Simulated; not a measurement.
# C2H8O2Si: single points with varied inputs, part 2 of 2

Gaussian basis; the settings change from run to run. Earlier steps stand in the parts before.

**7. HSE06/x2c-TZVPPall**

Input file in.yaml:

```yaml
crystal:
  periodic: [false, false, false]
  atoms:
    - {symbol: C, position_ang: [-1.893298, 0.623939, -0.185524]}
    - {symbol: O, position_ang: [-0.836143, -0.275876, -0.406939]}
    - {symbol: C, position_ang: [0.359588, 0.081535, 0.225110]}
    - {symbol: O, position_ang: [0.946557, 1.244637, -0.309190]}
    - {symbol: Si, position_ang: [1.582524, -1.356726, -0.038781]}
    - {symbol: H, position_ang: [-2.798163, 0.170498, -0.589164]}
    - {symbol: H, position_ang: [-1.726737, 1.580469, -0.694241]}
    - {symbol: H, position_ang: [-2.036972, 0.807618, 0.889156]}
    - {symbol: H, position_ang: [0.160629, 0.233369, 1.301615]}
    - {symbol: H, position_ang: [0.572272, 2.021680, 0.114121]}
    - {symbol: H, position_ang: [0.982131, -2.610601, 0.484317]}
    - {symbol: H, position_ang: [1.876713, -1.493828, -1.485751]}
    - {symbol: H, position_ang: [2.831299, -1.061514, 0.709971]}
basis:
  gaussian: {orbitals: x2c-TZVPPall}
hamiltonian: {xc: {name: HSE06}}
output: {forces: true}
```

Launch:

```sh
$ dft run in.yaml --threads 4 --pin off --events-out ev --progress --plain --max-ram 10444MiB
```

The log of the run (excerpt; [...] marks lines left out):

```text
Functional definition: HSE06
  name "HSE06"
  cite "Heyd, Scuseria & Ernzerhof, J. Chem. Phys. 118, 8207 (2003) doi:10.1063/1.1564060"
  cite "Krukau, Vydrov, Izmaylov & Scuseria, J. Chem. Phys. 125, 224106 (2006) doi:10.1063/1.2404663"
  cite "Heyd & Scuseria, J. Chem. Phys. 120, 7274 (2004) doi:10.1063/1.1668634"
  cite "Ernzerhof & Perdew, J. Chem. Phys. 109, 3313 (1998) doi:10.1063/1.476928"
  cite "Perdew, Burke & Ernzerhof, Phys. Rev. Lett. 77, 3865 (1996) doi:10.1103/PhysRevLett.77.3865"
  parent pbe
[...]
  # The whole range is PBE's own exchange, as in plane waves. The composition of these papers is wPBEh.
[...]
1436 factors; their error is unknown
125 factors; integrals over basis functions are off by at most 6.4e-7 eV
[...]
Atom 3 at     0.946557     1.244637    -0.309190 Å, force    -0.025966     0.092826     0.036105 eV/Å
Atom 4 at     1.582524    -1.356726    -0.038781 Å, force     0.019501    -0.025709     0.002861 eV/Å
Atom 5 at    -2.798163     0.170498    -0.589164 Å, force     0.017695     0.007862     0.006304 eV/Å
Atom 6 at    -1.726737     1.580469    -0.694241 Å, force    -0.001509    -0.019116     0.013960 eV/Å
Atom 7 at    -2.036972     0.807618     0.889156 Å, force    -0.002068    -0.005338    -0.024988 eV/Å
Atom 8 at     0.160629     0.233369     1.301615 Å, force     0.005737    -0.000131    -0.027083 eV/Å
Atom 9 at     0.572272     2.021680     0.114121 Å, force     0.039774    -0.075665    -0.041133 eV/Å
Atom 10 at     0.982131    -2.610601     0.484317 Å, force     0.008316     0.008490    -0.005759 eV/Å
Atom 11 at     1.876713    -1.493828    -1.485751 Å, force     0.000308    -0.001474     0.010498 eV/Å
Atom 12 at     2.831299    -1.061514     0.709971 Å, force    -0.007967    -0.003745    -0.007483 eV/Å
Dipole moment:    -0.282368     0.308142     0.329357 e Å
```

It took 4.8 s on 4 threads of Arm Neoverse V2, shared host; peak memory 0.89 GiB.

Largest force 0.103 eV/Å, dipole 2.56 D.

**8. PBEsol/def2-SVPD**

Options: atoms shaken by 0.03 Å.

Input file in.yaml:

```yaml
crystal:
  periodic: [false, false, false]
  atoms:
    - {symbol: C, position_ang: [-1.878071, 0.579818, -0.166643]}
    - {symbol: O, position_ang: [-0.818503, -0.268920, -0.343256]}
    - {symbol: C, position_ang: [0.327704, 0.035539, 0.204360]}
    - {symbol: O, position_ang: [0.961191, 1.268353, -0.270233]}
    - {symbol: Si, position_ang: [1.545043, -1.340730, -0.047933]}
    - {symbol: H, position_ang: [-2.754147, 0.142997, -0.508715]}
    - {symbol: H, position_ang: [-1.717731, 1.512794, -0.686709]}
    - {symbol: H, position_ang: [-2.062298, 0.848980, 0.894234]}
    - {symbol: H, position_ang: [0.181076, 0.212050, 1.296048]}
    - {symbol: H, position_ang: [0.554833, 2.034729, 0.059459]}
    - {symbol: H, position_ang: [0.950404, -2.673582, 0.493042]}
    - {symbol: H, position_ang: [1.894319, -1.469586, -1.532719]}
    - {symbol: H, position_ang: [2.800659, -1.046374, 0.747948]}
basis:
  gaussian: {orbitals: def2-SVPD}
hamiltonian: {xc: {name: PBEsol}}
output: {forces: true}
```

Same command.

The log of the run (excerpt; [...] marks lines left out):

```text
Functional definition: PBEsol
  name "PBEsol"
  cite "Perdew et al., Phys. Rev. Lett. 100, 136406 (2008) doi:10.1103/PhysRevLett.100.136406"
  cite "Perdew, Burke & Ernzerhof, Phys. Rev. Lett. 77, 3865 (1996) doi:10.1103/PhysRevLett.77.3865"
  parent pbesol
[...]
1448 factors; their error is unknown
[...]
mean field -14118.85010449 eV, -518.8581712397 hartree, gradient 2.1e-5 eV, S^2 0.000000; 0 other end points of the search recorded, 0 dependent functions left out
[...]
reference -14118.85015448 eV, -518.8581730769 hartree; 25, 25 occupied and 149, 149 virtual orbitals, 1448 factors
Total energy: -14118.85015448 eV, -518.8581730769 hartree
Atom 0 at    -1.878071     0.579818    -0.166643 Å, force     0.922446     1.417242     1.444980 eV/Å
Atom 1 at    -0.818503    -0.268920    -0.343256 Å, force    -2.006302    -1.791393    -2.049614 eV/Å
[...]
Atom 3 at     0.961191     1.268353    -0.270233 Å, force     1.022791    -2.861301    -1.357874 eV/Å
Atom 4 at     1.545043    -1.340730    -0.047933 Å, force     0.981909    -1.453191    -0.185297 eV/Å
Atom 5 at    -2.754147     0.142997    -0.508715 Å, force    -2.178286    -1.285145    -1.091486 eV/Å
Atom 6 at    -1.717731     1.512794    -0.686709 Å, force     0.092113     1.000710    -0.676311 eV/Å
Atom 7 at    -2.062298     0.848980     0.894234 Å, force     0.215280    -0.090291     0.463345 eV/Å
Atom 8 at     0.181076     0.212050     1.296048 Å, force     0.033036    -0.057779     0.549891 eV/Å
Atom 9 at     0.554833     2.034729     0.059459 Å, force    -1.263290     2.016501     1.141682 eV/Å
Atom 10 at     0.950404    -2.673582     0.493042 Å, force     0.225646     0.680454    -0.316551 eV/Å
Atom 11 at     1.894319    -1.469586    -1.532719 Å, force    -0.135815     0.002317     0.425902 eV/Å
Atom 12 at     2.800659    -1.046374     0.747948 Å, force    -0.156278    -0.010876    -0.115852 eV/Å
Dipole moment:    -0.419540     0.262316     0.261992 e Å
```

Run time: 1.9 s. Hardware: 4 threads of Arm Neoverse V2, shared host.

Largest force 3.754 eV/Å, dipole 2.69 D.

**9. r2SCANh/ANO-RCC-VTZP**

This run has D4 dispersion.

Input file in.yaml:

```yaml
crystal:
  periodic: [false, false, false]
  atoms:
    - {symbol: C, position_ang: [-1.893298, 0.623939, -0.185524]}
    - {symbol: O, position_ang: [-0.836143, -0.275876, -0.406939]}
    - {symbol: C, position_ang: [0.359588, 0.081535, 0.225110]}
    - {symbol: O, position_ang: [0.946557, 1.244637, -0.309190]}
    - {symbol: Si, position_ang: [1.582524, -1.356726, -0.038781]}
    - {symbol: H, position_ang: [-2.798163, 0.170498, -0.589164]}
    - {symbol: H, position_ang: [-1.726737, 1.580469, -0.694241]}
    - {symbol: H, position_ang: [-2.036972, 0.807618, 0.889156]}
    - {symbol: H, position_ang: [0.160629, 0.233369, 1.301615]}
    - {symbol: H, position_ang: [0.572272, 2.021680, 0.114121]}
    - {symbol: H, position_ang: [0.982131, -2.610601, 0.484317]}
    - {symbol: H, position_ang: [1.876713, -1.493828, -1.485751]}
    - {symbol: H, position_ang: [2.831299, -1.061514, 0.709971]}
basis:
  gaussian: {orbitals: ANO-RCC-VTZP}
hamiltonian: {xc: {name: r2SCANh}, dispersion: d4}
```

Launched as before.

The log of the run (excerpt; [...] marks lines left out):

```text
Functional definition: r2SCANh
  name "r2SCANh"
  cite "Bursch, Neugebauer, Ehlert & Grimme, J. Chem. Phys. 156, 134105 (2022) doi:10.1063/5.0086040"
  cite "Furness, Kaplan, Ning, Perdew & Sun, J. Phys. Chem. Lett. 11, 8208 (2020) doi:10.1021/acs.jpclett.0c02405"
  cite "Furness, Kaplan, Ning, Perdew & Sun, J. Phys. Chem. Lett. 11, 9248 (2020) doi:10.1021/acs.jpclett.0c03077"
  parent r2scan
[...]
1667 factors; their error is unknown
[...]
mean field -14194.19683435 eV, -521.6271124903 hartree, gradient 6.0e-5 eV, S^2 0.000000; 0 other end points of the search recorded, 0 dependent functions left out
reference -14194.19685655 eV, -521.6271133060 hartree; 25, 25 occupied and 241, 241 virtual orbitals, 1667 factors
Total energy: -14194.26236317 eV, -521.6295206298 hartree
Relativity: scalar
```

It took 8.5 s on 4 threads of Arm Neoverse V2, shared host; peak memory 0.73 GiB.

**10. r2SCAN0/def2-TZVPD**

Set apart from the defaults: multiplicity 3, restricted open-shell orbitals, relativity set to scalar.

in.yaml, as its differences from that of step 9:

```diff
@@ -17,3 +17,4 @@
 basis:
-  gaussian: {orbitals: ANO-RCC-VTZP}
-hamiltonian: {xc: {name: r2SCANh}, dispersion: d4}
+  gaussian: {orbitals: def2-TZVPD}
+magnetization: {spin_polarized: false, initial_magnetization: 2}
+hamiltonian: {xc: {name: r2SCAN0}, pseudopotentials: {relativity: scalar}}
```

Launched as before.

The log of the run (excerpt; [...] marks lines left out):

```text
Functional definition: r2SCAN0
  name "r2SCAN0"
  cite "Bursch, Neugebauer, Ehlert & Grimme, J. Chem. Phys. 156, 134105 (2022) doi:10.1063/5.0086040"
  cite "Furness, Kaplan, Ning, Perdew & Sun, J. Phys. Chem. Lett. 11, 8208 (2020) doi:10.1021/acs.jpclett.0c02405"
  cite "Furness, Kaplan, Ning, Perdew & Sun, J. Phys. Chem. Lett. 11, 9248 (2020) doi:10.1021/acs.jpclett.0c03077"
  parent r2scan
[...]
1420 factors; their error is unknown
[...]
mean field -14184.54229312 eV, -521.2723146441 hartree, gradient 7.5e-6 eV, S^2 2.000000; 8 other end points of the search recorded, 0 dependent functions left out
reference -14184.54231467 eV, -521.2723154360 hartree; 26, 24 occupied and 243, 245 virtual orbitals, 1420 factors
Total energy: -14184.54231467 eV, -521.2723154360 hartree
Relativity: scalar
```

Wall time 71 s (4 threads of Arm Neoverse V2, shared host); peak memory 1.5 GiB.

**11. The runs in one table**

| level | charge | multiplicity | geometry | functions | energy (eV) | time |
| --- | --- | --- | --- | --- | --- | --- |
| revPBE/def2-SVP | 0 | 1 | shaken | 114 | -14164.377 | 1.1 s |
| SVWN5/ANO-RCC-VTZP | 1 | 2 | relaxed, point charge | 266 | -14109.984 | 23 s |
| r2SCAN/6-31G | 0 | 1 | relaxed | 65 | -14165.220 | 2.8 s |
| revPBE0/def2-TZVP | 0 | 1 | relaxed | 209 | -14173.569 | 1.9 s |
| B2GP-PLYP/cc-pVTZ-DK | 0 | 1 | relaxed | 266 | -14187.766 | 61 s |
| HSE06/x2c-TZVPPall | 0 | 1 | relaxed | 278 | -14187.481 | 4.8 s |
| PBEsol/def2-SVPD | 0 | 1 | shaken | 174 | -14118.850 | 1.9 s |
| r2SCANh/ANO-RCC-VTZP | 0 | 1 | relaxed | 266 | -14194.262 | 8.5 s |
| r2SCAN0/def2-TZVPD | 0 | 3 | relaxed | 269 | -14184.542 | 71 s |

**12. What came out**

The summary covers parts 1 to 2.

```
                                         quantity                     value
                                             runs                         9
                                         quickest    revPBE/def2-SVP, 1.1 s
                                          slowest  r2SCAN0/def2-TZVPD, 71 s
spread of total energies, same state and geometry                   29.0 eV
                  dipole, same state and geometry            2.56 to 3.13 D
```

What this shows: Run time spans a factor of 67, from revPBE/def2-SVP to r2SCAN0/def2-TZVPD. The jobs differ in tasks and options as well as level. The totals spread over 29 eV; they can't be compared across methods or bases. Some of these runs are scalar-relativistic and others not, which shifts the totals of all-electron atoms past neon by several eV an atom and more; core potentials, where a basis has them, take the core out of the total altogether. At the PBE0-D4/def2-TZVP geometry and in the same state, the sound runs without point charges leave forces up to 1.60 eV/Å (r2SCAN/6-31G), against 4.5 eV/Å where the atoms were moved. At that geometry and state the dipole changes by 22 % between the lowest and highest value.
